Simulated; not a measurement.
**BH₅OSSi: a spread of methods and bases**

How do the results and run time of BH₅OSSi respond when the settings are drawn wide?

The runs use an electronic-structure code, Gaussian basis; the settings change from run to run.

**1. The relaxed structure**

The geometry comes from an earlier relaxation with PBE0-D4 in a triple-zeta def2 set; it is a stationary point, not always the lowest conformer.

9 atoms, charge 0, spin multiplicity 1.

Atoms are counted from 1 here; the program's logs count them from 0.

Bond lengths: B1–O2 1.349 Å, B1–H5 1.204 Å, B1–H6 1.198 Å, O2–Si3 1.655 Å, Si3–S4 2.122 Å, Si3–H7 1.478 Å, Si3–H8 1.481 Å, S4–H9 1.344 Å. Angles: O2–B1–H5 120.0°, O2–B1–H6 118.0°, H5–B1–H6 122.0°, B1–O2–Si3 131.3°, O2–Si3–S4 112.0°, O2–Si3–H7 105.8°, O2–Si3–H8 110.3°, S4–Si3–H7 110.8°, S4–Si3–H8 105.4°, H7–Si3–H8 112.8°, Si3–S4–H9 94.4°.

As a file:

```xyz
9
charge 0, multiplicity 1
B    -0.5592    1.6282    0.6626
O     0.2884    0.8122    0.0019
Si    0.5037   -0.8273    0.0737
S    -0.5112   -1.8304   -1.4969
H    -1.2965    1.1784    1.5007
H    -0.5428    2.7951    0.3920
H     1.9624   -1.0453   -0.0200
H    -0.0776   -1.3677    1.3246
H     0.3213   -1.3893   -2.4556
```

**2. r2SCANh/6-31++G****

Options: unrestricted orbitals.

The input, in.yaml:

```yaml
crystal:
  periodic: [false, false, false]
  atoms:
    - {symbol: B, position_ang: [-0.559157, 1.628196, 0.662607]}
    - {symbol: O, position_ang: [0.288449, 0.812171, 0.001904]}
    - {symbol: Si, position_ang: [0.503661, -0.827346, 0.073670]}
    - {symbol: S, position_ang: [-0.511207, -1.830445, -1.496868]}
    - {symbol: H, position_ang: [-1.296519, 1.178357, 1.500696]}
    - {symbol: H, position_ang: [-0.542821, 2.795125, 0.391991]}
    - {symbol: H, position_ang: [1.962434, -1.045272, -0.019958]}
    - {symbol: H, position_ang: [-0.077632, -1.367657, 1.324584]}
    - {symbol: H, position_ang: [0.321292, -1.389329, -2.455625]}
basis:
  gaussian: {orbitals: "6-31++G**"}
magnetization: {spin_polarized: true, initial_magnetization: 0}
hamiltonian: {xc: {name: r2SCANh}}
output: {forces: true}
```

Command:

```console
dft run in.yaml --threads 2 --pin off --events-out ev --progress --plain --max-ram 4352MiB
```

What it wrote, shortened:

```text
Functional definition: r2SCANh
  name "r2SCANh"
  cite "Bursch, Neugebauer, Ehlert & Grimme, J. Chem. Phys. 156, 134105 (2022) doi:10.1063/5.0086040"
  cite "Furness, Kaplan, Ning, Perdew & Sun, J. Phys. Chem. Lett. 11, 8208 (2020) doi:10.1021/acs.jpclett.0c02405"
  cite "Furness, Kaplan, Ning, Perdew & Sun, J. Phys. Chem. Lett. 11, 9248 (2020) doi:10.1021/acs.jpclett.0c03077"
  parent r2scan
[...]
997 factors; integrals over basis functions are off by at most 1.7e-3 eV
[...]
mean field -21516.28189441 eV, -790.7087753597 hartree, gradient 6.9e-5 eV, S^2 0.000000; 0 other end points of the search recorded, 0 dependent functions left out
[...]
reference -21516.28193681 eV, -790.7087769182 hartree; 24, 24 occupied and 90, 90 virtual orbitals, 997 factors
Total energy: -21516.28193681 eV, -790.7087769182 hartree
Atom 0 at    -0.559157     1.628196     0.662607 Å, force    -0.201540     0.237098     0.151877 eV/Å
Atom 1 at     0.288449     0.812171     0.001904 Å, force     0.107949     0.273516    -0.172430 eV/Å
Atom 2 at     0.503661    -0.827346     0.073670 Å, force     0.153958    -0.429956     0.223731 eV/Å
Atom 3 at    -0.511207    -1.830445    -1.496868 Å, force    -0.029067    -0.046873    -0.109598 eV/Å
Atom 4 at    -1.296519     1.178357     1.500696 Å, force     0.011124    -0.001812    -0.010550 eV/Å
Atom 5 at    -0.542821     2.795125     0.391991 Å, force     0.007317    -0.038596     0.001146 eV/Å
Atom 6 at     1.962434    -1.045272    -0.019958 Å, force    -0.034053     0.002131    -0.011949 eV/Å
Atom 7 at    -0.077632    -1.367657     1.324584 Å, force     0.009122     0.015443    -0.035869 eV/Å
Atom 8 at     0.321292    -1.389329    -2.455625 Å, force    -0.024810    -0.010951    -0.036358 eV/Å
Dipole moment:     0.203773    -0.052640     0.005217 e Å
```

Run time: 7 s. Hardware: 2 threads of Intel Xeon Platinum 8175M at 2.50GHz, shared host.

Largest force 0.509 eV/Å, dipole 1.01 D, ⟨S²⟩ 0.000.

**3. SPW92/STO-3G**

Options: multiplicity 3, density fitting with cc-pVTZ-jkfit, high accuracy.

Edit in.yaml of step 2 so:

```diff
@@ -13,5 +13,5 @@
 basis:
-  gaussian: {orbitals: "6-31++G**"}
-magnetization: {spin_polarized: true, initial_magnetization: 0}
-hamiltonian: {xc: {name: r2SCANh}}
-output: {forces: true}
+  gaussian: {orbitals: STO-3G, fitting: {mean_field: cc-pVTZ-jkfit}}
+magnetization: {spin_polarized: true, initial_magnetization: 2}
+hamiltonian: {xc: {name: SPW92}}
+accuracy: high
```

Same command.

What it wrote:

```text
Functional definition: SPW92
  name "SPW92"
  cite "Dirac, Proc. Camb. Phil. Soc. 26, 376 (1930) doi:10.1017/S0305004100016108"
  cite "Slater, Phys. Rev. 81, 385 (1951) doi:10.1103/PhysRev.81.385"
  cite "Perdew & Wang, Phys. Rev. B 45, 13244 (1992) doi:10.1103/PhysRevB.45.13244"
  exchange = slater_x
  correlation = pw_c
550 factors; integrals over basis functions are off by at most 8.5e-4 eV
mean field evaluation 1: about -21162.9896 eV, gradient 2.2e1 eV
mean field evaluation 2: about -21007.2109 eV, gradient 1.0e2 eV
mean field evaluation 4: about -21168.6220 eV, gradient 2.0e1 eV
mean field evaluation 8: about -21170.7945 eV, gradient 6.2e0 eV
mean field evaluation 16: about -21171.2685 eV, gradient 7.9e-7 eV
mean field evaluation 32: about -21170.9550 eV, gradient 2.0e-1 eV
mean field -21171.26846189 eV, -778.0297655731 hartree, gradient 2.2e-8 eV, S^2 2.001042; 4 other end points of the search recorded, 0 dependent functions left out
reference -21171.26846416 eV, -778.0297656566 hartree; 25, 23 occupied and 8, 10 virtual orbitals, 550 factors
Total energy: -21171.26846416 eV, -778.0297656566 hartree
```

It took 2.2 s on 2 threads of Intel Xeon Platinum 8175M at 2.50GHz, shared host.

⟨S²⟩ 2.001.

**4. wB97X-V/6-31G***

Options: charge -1, multiplicity 2, atoms shaken by 0.08 Å, a point charge of 2.00 e beside it.

The input, in.yaml:

```yaml
crystal:
  periodic: [false, false, false]
  atoms:
    - {symbol: B, position_ang: [-0.636961, 1.610706, 0.806321]}
    - {symbol: O, position_ang: [0.316375, 0.807547, -0.053685]}
    - {symbol: Si, position_ang: [0.393588, -0.887555, 0.084352]}
    - {symbol: S, position_ang: [-0.554371, -1.590415, -1.409914]}
    - {symbol: H, position_ang: [-1.306656, 1.248830, 1.704262]}
    - {symbol: H, position_ang: [-0.462890, 2.719190, 0.464467]}
    - {symbol: H, position_ang: [1.916504, -1.159312, 0.050412]}
    - {symbol: H, position_ang: [0.016875, -1.422896, 1.382768]}
    - {symbol: H, position_ang: [0.381461, -1.324520, -2.469238]}
basis:
  gaussian: {orbitals: "6-31G*", point_charges: [{charge: 2.00, position_ang: [6.882, 0.737, 0.080]}]}
total_charge: -1
magnetization: {spin_polarized: true, initial_magnetization: 1}
hamiltonian: {xc: {name: wB97X-V}}
```

The command is unchanged.

What it wrote, shortened:

```text
Functional definition: wB97X-V
  name "wB97X-V"
  cite "Mardirossian & Head-Gordon, Phys. Chem. Chem. Phys. 16, 9904 (2014) doi:10.1039/C3CP54374A"
  cite "Becke, J. Chem. Phys. 107, 8554 (1997) doi:10.1063/1.475007"
  cite "Vydrov & Van Voorhis, J. Chem. Phys. 133, 244103 (2010) doi:10.1063/1.3521275"
[...]
      + integral(e_c_pw_opposite_spin*poly(b97_u_opposite, cos0, cos1)) + vv10(b, c)
758 factors; integrals over basis functions are off by at most 1.3e-3 eV
232 factors; integrals over basis functions are off by at most 4.4e-6 eV
[...]
mean field -21516.59521788 eV, -790.7202897852 hartree, gradient 1.3e-5 eV, S^2 0.754466; 4 other end points of the search recorded, 0 dependent functions left out
reference -21516.59521669 eV, -790.7202897413 hartree; 25, 24 occupied and 53, 54 virtual orbitals, 758 factors
Total energy: -21516.59521669 eV, -790.7202897413 hartree
```

It took 26 s on 2 threads of Intel Xeon Platinum 8175M at 2.50GHz, shared host.

⟨S²⟩ 0.754.

**5. B97/x2c-TZVPPall**

This run has atoms shaken by 0.08 Å, high accuracy.

The input, in.yaml:

```yaml
crystal:
  periodic: [false, false, false]
  atoms:
    - {symbol: B, position_ang: [-0.688117, 1.778830, 0.699103]}
    - {symbol: O, position_ang: [0.194508, 0.831856, 0.066164]}
    - {symbol: Si, position_ang: [0.434269, -0.868622, 0.077981]}
    - {symbol: S, position_ang: [-0.482013, -1.737731, -1.462924]}
    - {symbol: H, position_ang: [-1.201670, 1.216339, 1.462810]}
    - {symbol: H, position_ang: [-0.648047, 2.684426, 0.433300]}
    - {symbol: H, position_ang: [1.984625, -1.046642, 0.026072]}
    - {symbol: H, position_ang: [-0.101653, -1.337507, 1.229358]}
    - {symbol: H, position_ang: [0.474745, -1.396586, -2.509031]}
basis:
  gaussian: {orbitals: x2c-TZVPPall}
hamiltonian: {xc: {name: B97}}
accuracy: high
```

Launched as before.

What it wrote, shortened:

```text
Functional definition: B97
  name "B97"
  cite "Becke, J. Chem. Phys. 107, 8554 (1997) doi:10.1063/1.475007"
[...]
      + integral(e_c_pw_opposite_spin*poly(b97_u_opposite, cos0, cos1, cos2))
3711 factors; integrals over basis functions are off by at most 4.0e-8 eV
[...]
mean field -21564.45914777 eV, -792.4792567651 hartree, gradient 5.3e-8 eV, S^2 0.000000; 0 other end points of the search recorded, 0 dependent functions left out
reference -21564.45915044 eV, -792.4792568632 hartree; 24, 24 occupied and 192, 192 virtual orbitals, 3711 factors
Total energy: -21564.45915044 eV, -792.4792568632 hartree
Relativity: scalar
```

Wall time 37 s (2 threads of Intel Xeon Platinum 8175M at 2.50GHz, shared host); peak memory 1.4 GiB.

**6. wPBEh/def2-TZVPD**

This run has charge +1, multiplicity 2, finite nuclei, a point charge of -1.00 e beside it.

The input, in.yaml:

```yaml
crystal:
  periodic: [false, false, false]
  atoms:
    - {symbol: B, position_ang: [-0.559157, 1.628196, 0.662607]}
    - {symbol: O, position_ang: [0.288449, 0.812171, 0.001904]}
    - {symbol: Si, position_ang: [0.503661, -0.827346, 0.073670]}
    - {symbol: S, position_ang: [-0.511207, -1.830445, -1.496868]}
    - {symbol: H, position_ang: [-1.296519, 1.178357, 1.500696]}
    - {symbol: H, position_ang: [-0.542821, 2.795125, 0.391991]}
    - {symbol: H, position_ang: [1.962434, -1.045272, -0.019958]}
    - {symbol: H, position_ang: [-0.077632, -1.367657, 1.324584]}
    - {symbol: H, position_ang: [0.321292, -1.389329, -2.455625]}
basis:
  gaussian: {orbitals: def2-TZVPD, nuclear_model: gaussian, point_charges: [{charge: -1.00, position_ang: [5.599, -0.693, -0.116]}]}
total_charge: 1
magnetization: {spin_polarized: true, initial_magnetization: 1}
hamiltonian: {xc: {name: wPBEh}}
output: {forces: true}
```

The command is unchanged.

What it wrote, shortened:

```text
Functional definition: wPBEh
  name "wPBEh"
  cite "Heyd, Scuseria & Ernzerhof, J. Chem. Phys. 118, 8207 (2003) doi:10.1063/1.1564060"
  cite "Krukau, Vydrov, Izmaylov & Scuseria, J. Chem. Phys. 125, 224106 (2006) doi:10.1063/1.2404663"
  cite "Heyd & Scuseria, J. Chem. Phys. 120, 7274 (2004) doi:10.1063/1.1668634"
  cite "Ernzerhof & Perdew, J. Chem. Phys. 109, 3313 (1998) doi:10.1063/1.476928"
  cite "Perdew, Burke & Ernzerhof, Phys. Rev. Lett. 77, 3865 (1996) doi:10.1103/PhysRevLett.77.3865"
  parent pbe
[...]
1215 factors; their error is unknown
156 factors; integrals over basis functions are off by at most 1.6e-6 eV
[...]
mean field -21505.47935421 eV, -790.3117893299 hartree, gradient 3.3e-5 eV, S^2 0.756267; 6 other end points of the search recorded, 0 dependent functions left out
[...]
reference -21505.47941068 eV, -790.3117914051 hartree; 24, 23 occupied and 187, 188 virtual orbitals, 1215 factors
Total energy: -21505.47941068 eV, -790.3117914051 hartree
Atom 0 at    -0.559157     1.628196     0.662607 Å, force     0.385495    -0.430035    -0.088319 eV/Å
Atom 1 at     0.288449     0.812171     0.001904 Å, force    -0.765724     0.457132    -0.330819 eV/Å
Atom 2 at     0.503661    -0.827346     0.073670 Å, force     1.660580     0.528245     2.094314 eV/Å
Atom 3 at    -0.511207    -1.830445    -1.496868 Å, force    -0.595883    -0.564058    -0.747613 eV/Å
Atom 4 at    -1.296519     1.178357     1.500696 Å, force    -0.147145     0.081848     0.022789 eV/Å
Atom 5 at    -0.542821     2.795125     0.391991 Å, force     0.023915     0.177688     0.012553 eV/Å
Atom 6 at     1.962434    -1.045272    -0.019958 Å, force     0.044537    -0.268805    -0.369123 eV/Å
Atom 7 at    -0.077632    -1.367657     1.324584 Å, force    -0.265242    -0.056112    -0.276225 eV/Å
Atom 8 at     0.321292    -1.389329    -2.455625 Å, force     0.141636     0.103496    -0.291614 eV/Å
Dipole moment:     0.220507    -0.269734    -0.258576 e Å
```

It took 36 s on 2 threads of Intel Xeon Platinum 8175M at 2.50GHz, shared host; peak memory 0.79 GiB.

Largest force 2.724 eV/Å, ⟨S²⟩ 0.756.

**7. B97M-V/pcseg-2**

Edit in.yaml of step 6 so:

```diff
@@ -13,6 +13,4 @@
 basis:
-  gaussian: {orbitals: def2-TZVPD, nuclear_model: gaussian, point_charges: [{charge: -1.00, position_ang: [5.599, -0.693, -0.116]}]}
-total_charge: 1
-magnetization: {spin_polarized: true, initial_magnetization: 1}
-hamiltonian: {xc: {name: wPBEh}}
+  gaussian: {orbitals: pcseg-2}
+hamiltonian: {xc: {name: B97M-V}}
 output: {forces: true}
```

Same command.

What it wrote, shortened:

```text
Functional definition: B97M-V
  name "B97M-V"
  cite "Mardirossian & Head-Gordon, J. Chem. Phys. 142, 074111 (2015) doi:10.1063/1.4907719"
  cite "Becke, J. Chem. Phys. 107, 8554 (1997) doi:10.1063/1.475007"
  cite "Vydrov & Van Voorhis, J. Chem. Phys. 133, 244103 (2010) doi:10.1063/1.3521275"
  # Of w^i u^j: cxij and so on, Table III.
[...]
  gx(w, u) = cx00 + cx01*u + cx02*u^2 + (cx10 + cx11*u)*w
  gss(w, u) = css00 + css02*u^2 + css10*w + (css32*w^3 + css42*w^4)*u^2
  gos(w, u) = cos00 + cos01*u + cos03*u^3 + cos10*w + cos32*w^3*u^2
[...]
      + integral(e_c_pw_mod_opposite_spin*gos(b97_w_opposite, b97_u_opposite)) + vv10(b, c)
1100 factors; their error is unknown
[...]
mean field -21517.05553232 eV, -790.7372060285 hartree, gradient 8.9e-5 eV, S^2 0.000000; 0 other end points of the search recorded, 0 dependent functions left out
[...]
Total energy: -21517.05561284 eV, -790.7372089879 hartree
Atom 0 at    -0.559157     1.628196     0.662607 Å, force     0.090906    -0.029766    -0.066224 eV/Å
Atom 1 at     0.288449     0.812171     0.001904 Å, force    -0.109894    -0.095842     0.118069 eV/Å
Atom 2 at     0.503661    -0.827346     0.073670 Å, force     0.001054     0.089711    -0.014522 eV/Å
Atom 3 at    -0.511207    -1.830445    -1.496868 Å, force     0.102575     0.073018    -0.000765 eV/Å
Atom 4 at    -1.296519     1.178357     1.500696 Å, force     0.069832     0.067923    -0.087926 eV/Å
Atom 5 at    -0.542821     2.795125     0.391991 Å, force    -0.021356    -0.155951     0.051061 eV/Å
Atom 6 at     1.962434    -1.045272    -0.019958 Å, force    -0.133886     0.026317     0.027355 eV/Å
Atom 7 at    -0.077632    -1.367657     1.324584 Å, force     0.061073     0.050302    -0.098265 eV/Å
Atom 8 at     0.321292    -1.389329    -2.455625 Å, force    -0.060303    -0.025712     0.071217 eV/Å
Dipole moment:     0.169397    -0.068865    -0.050639 e Å
```

It took 11 s on 2 threads of Intel Xeon Platinum 8175M at 2.50GHz, shared host.

Largest force 0.188 eV/Å, dipole 0.91 D.

**8. LC-wPBE/def2-mTZVPP**

This run has high accuracy.

Edit in.yaml of step 7 so:

```diff
@@ -13,4 +13,5 @@
 basis:
-  gaussian: {orbitals: pcseg-2}
-hamiltonian: {xc: {name: B97M-V}}
+  gaussian: {orbitals: def2-mTZVPP}
+hamiltonian: {xc: {name: LC-wPBE}}
+accuracy: high
 output: {forces: true}
```

Launched as before.

What it wrote, shortened:

```text
Functional definition: LC-wPBE
  name "LC-wPBE"
  cite "Vydrov & Scuseria, J. Chem. Phys. 125, 234109 (2006) doi:10.1063/1.2409292"
  cite "Heyd & Scuseria, J. Chem. Phys. 120, 7274 (2004) doi:10.1063/1.1668634"
  cite "Ernzerhof & Perdew, J. Chem. Phys. 109, 3313 (1998) doi:10.1063/1.476928"
  cite "Perdew, Burke & Ernzerhof, Phys. Rev. Lett. 77, 3865 (1996) doi:10.1103/PhysRevLett.77.3865"
  parent pbe
[...]
2502 factors; integrals over basis functions are off by at most 6.5e-9 eV
661 factors; integrals over basis functions are off by at most 2.2e-9 eV
[...]
mean field -21514.36578533 eV, -790.6383596501 hartree, gradient 6.6e-8 eV, S^2 0.000000; 0 other end points of the search recorded, 0 dependent functions left out
[...]
reference -21514.36578533 eV, -790.6383596501 hartree; 24, 24 occupied and 98, 98 virtual orbitals, 2502 factors
Total energy: -21514.36578533 eV, -790.6383596501 hartree
Atom 0 at    -0.559157     1.628196     0.662607 Å, force    -0.069831     0.079870     0.048137 eV/Å
Atom 1 at     0.288449     0.812171     0.001904 Å, force    -0.005197     0.106353    -0.043261 eV/Å
Atom 2 at     0.503661    -0.827346     0.073670 Å, force     0.042940    -0.229328     0.106240 eV/Å
Atom 3 at    -0.511207    -1.830445    -1.496868 Å, force     0.110570     0.084702    -0.028335 eV/Å
Atom 4 at    -1.296519     1.178357     1.500696 Å, force     0.042467     0.010423    -0.042884 eV/Å
Atom 5 at    -0.542821     2.795125     0.391991 Å, force    -0.003292    -0.050780     0.016610 eV/Å
Atom 6 at     1.962434    -1.045272    -0.019958 Å, force    -0.095588    -0.003541    -0.012545 eV/Å
Atom 7 at    -0.077632    -1.367657     1.324584 Å, force     0.041052     0.046595    -0.071835 eV/Å
Atom 8 at     0.321292    -1.389329    -2.455625 Å, force    -0.063120    -0.044294     0.027872 eV/Å
Dipole moment:     0.181921    -0.062392     0.007577 e Å
```

Wall time 11 s (2 threads of Intel Xeon Platinum 8175M at 2.50GHz, shared host); peak memory 0.47 GiB.

Largest force 0.256 eV/Å, dipole 0.92 D.

**9. wB97/aug-cc-pVDZ**

This run has density fitting with def2-universal-jkfit, a grid of angular degree 11.

Edit in.yaml of step 8 so:

```diff
@@ -13,5 +13,3 @@
 basis:
-  gaussian: {orbitals: def2-mTZVPP}
-hamiltonian: {xc: {name: LC-wPBE}}
-accuracy: high
-output: {forces: true}
+  gaussian: {orbitals: aug-cc-pVDZ, fitting: {mean_field: def2-universal-jkfit}, final_grid: {core_spheres: 5, valence_spheres: 4, degree: 11}}
+hamiltonian: {xc: {name: wB97}}
```

The command is unchanged.

What it wrote, shortened:

```text
Functional definition: wB97
  name "wB97"
  cite "Chai & Head-Gordon, J. Chem. Phys. 128, 084106 (2008) doi:10.1063/1.2834918"
  cite "Becke, J. Chem. Phys. 107, 8554 (1997) doi:10.1063/1.475007"
[...]
  # The coefficients of nought are those of the uniform gas.
[...]
      + integral(e_c_pw_opposite_spin*poly(b97_u_opposite, 1, cos1, cos2, cos3, cos4))
498 factors; integrals over basis functions are off by at most 3.2e-1 eV
498 factors; integrals over basis functions are off by at most 4.1e-3 eV
[...]
mean field -21519.52391433 eV, -790.8279173944 hartree, gradient 8.7e-5 eV, S^2 0.000000; 0 other end points of the search recorded, 0 dependent functions left out
reference -21519.52389479 eV, -790.8279166763 hartree; 24, 24 occupied and 121, 121 virtual orbitals, 498 factors
Total energy: -21519.52389479 eV, -790.8279166763 hartree
```

Run time: 1.8 s. Hardware: 2 threads of Intel Xeon Platinum 8175M at 2.50GHz, shared host.

**10. SVWN5/cc-pVTZ**

Edit in.yaml of step 9 so:

```diff
@@ -13,3 +13,4 @@
 basis:
-  gaussian: {orbitals: aug-cc-pVDZ, fitting: {mean_field: def2-universal-jkfit}, final_grid: {core_spheres: 5, valence_spheres: 4, degree: 11}}
-hamiltonian: {xc: {name: wB97}}
+  gaussian: {orbitals: cc-pVTZ}
+hamiltonian: {xc: {name: SVWN5}}
+output: {forces: true}
```

Launched as before.

What it wrote, shortened:

```text
Functional definition: SVWN5
  name "SVWN5"
  cite "Dirac, Proc. Camb. Phil. Soc. 26, 376 (1930) doi:10.1017/S0305004100016108"
  cite "Slater, Phys. Rev. 81, 385 (1951) doi:10.1103/PhysRev.81.385"
  cite "Vosko, Wilk & Nusair, Can. J. Phys. 58, 1200 (1980) doi:10.1139/p80-159"
[...]
1222 factors; their error is unknown
[...]
mean field -21430.27890545 eV, -787.5482238106 hartree, gradient 5.1e-5 eV, S^2 0.000000; 0 other end points of the search recorded, 0 dependent functions left out
[...]
reference -21430.27894533 eV, -787.5482252760 hartree; 24, 24 occupied and 174, 174 virtual orbitals, 1222 factors
Total energy: -21430.27894533 eV, -787.5482252760 hartree
Atom 0 at    -0.559157     1.628196     0.662607 Å, force     0.190321    -0.207410    -0.135336 eV/Å
Atom 1 at     0.288449     0.812171     0.001904 Å, force    -0.136515     0.405730     0.027251 eV/Å
Atom 2 at     0.503661    -0.827346     0.073670 Å, force    -0.076425    -0.191369    -0.142098 eV/Å
Atom 3 at    -0.511207    -1.830445    -1.496868 Å, force    -0.248003    -0.101779     0.281999 eV/Å
Atom 4 at    -1.296519     1.178357     1.500696 Å, force    -0.099329    -0.122146     0.130964 eV/Å
Atom 5 at    -0.542821     2.795125     0.391991 Å, force     0.030230     0.178909    -0.069737 eV/Å
Atom 6 at     1.962434    -1.045272    -0.019958 Å, force     0.221635    -0.004972    -0.026310 eV/Å
Atom 7 at    -0.077632    -1.367657     1.324584 Å, force    -0.124774    -0.078305     0.187075 eV/Å
Atom 8 at     0.321292    -1.389329    -2.455625 Å, force     0.242860     0.121341    -0.253807 eV/Å
Dipole moment:     0.182251    -0.099435    -0.042733 e Å
```

Wall time 2.2 s (2 threads of Intel Xeon Platinum 8175M at 2.50GHz, shared host).

Largest force 0.429 eV/Å, dipole 1.02 D.

**11. The runs in one table**

```csv
level,charge,multiplicity,geometry,functions,energy (eV),time
r2SCANh/6-31++G**,0,1,relaxed,114,-21516.282,7 s
SPW92/STO-3G,0,3,relaxed,33,-21171.268,2.2 s
wB97X-V/6-31G*,-1,2,"shaken, point charge",78,-21516.595,26 s
B97/x2c-TZVPPall,0,1,shaken,216,-21564.459,37 s
wPBEh/def2-TZVPD,1,2,"relaxed, point charge",211,-21505.479,36 s
B97M-V/pcseg-2,0,1,relaxed,198,-21517.056,11 s
LC-wPBE/def2-mTZVPP,0,1,relaxed,122,-21514.366,11 s
wB97/aug-cc-pVDZ,0,1,relaxed,145,-21519.524,1.8 s
SVWN5/cc-pVTZ,0,1,relaxed,198,-21430.279,2.2 s
```

**12. Results**

| quantity | value |
| --- | --- |
| runs | 9 |
| quickest | wB97/aug-cc-pVDZ, 1.8 s |
| slowest | B97/x2c-TZVPPall, 37 s |
| spread of total energies, same state and geometry | 89.2 eV |
| dipole, same state and geometry | 0.91 to 1.02 D |

Run time spans a factor of 21, from wB97/aug-cc-pVDZ to B97/x2c-TZVPPall. The jobs differ in tasks and options as well as level. The totals spread over 89 eV; they can't be compared across methods or bases. At the PBE0-D4/def2-TZVP geometry and in the same state, runs without warnings or point charges leave forces up to 0.51 eV/Å (r2SCANh/6-31++G**). At that geometry and state the dipole changes by 12 % between the lowest and highest value.
